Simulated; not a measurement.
# Be⁺ in [He] 2s1: an all-electron calculation

Aim: the levels, the sizes of the orbitals and the parts of the energy of the beryllium ion Be+.

Program: a radial shooting solver on a logarithmic mesh, Libxc functionals. Level of theory: scalar-relativistic Kohn-Sham, r2SCAN, spin-polarised, spherical densities, finite nucleus; open shells are filled with parallel spins first. These are calculated values, not measurements, unless marked.

## (1) The system

- element: beryllium (Z = 4)
- charge: +1
- electrons: 3
- configuration: [He] 2s1
- nuclear rms radius: 2.519 fm

Outer shells as boxes (Hund's rule):

Be⁺
```
[He] core
2s [↑ ]
```

## (2) The calculation

The run's settings:

```text
Z 4
configuration [He] 2s1 2p0 3s0 3d0
relativity scalar-relativistic
functional r2scan,r2scan
spin polarised
nucleus finite rms 2.519 fm
c 137.035999084
```

**Question.** What will this run give?

The runs gave:

```
                        quantity                   value
                    total energy       -14.32894 hartree
exchange-correlation share of it                 17.82 %
                            −T/E                  0.9973
          highest occupied level       2s up, -14.621 eV
    most extended occupied level  2s up, <r> = 2.26 bohr
 radius at density 0.001 e/bohr³               3.44 bohr
    maxima of the radial density                       2
         ionisation energy, NIST        18.211 (exp.) eV
```

The radial density shows 2 maxima for 2 occupied principal shells. Minus the highest eigenvalue, 14.621 eV, is 80 % of the tabulated ionisation energy (18.211 eV); the potential of a semilocal functional falls off too fast, so its top eigenvalue is too shallow. 

**Sources of the measured values.**

NIST reports: ionisation energy of Be⁺ 18.2111 eV.

Run time: the run behind this took 0.12 s (wall time) on one thread (processor not recorded).
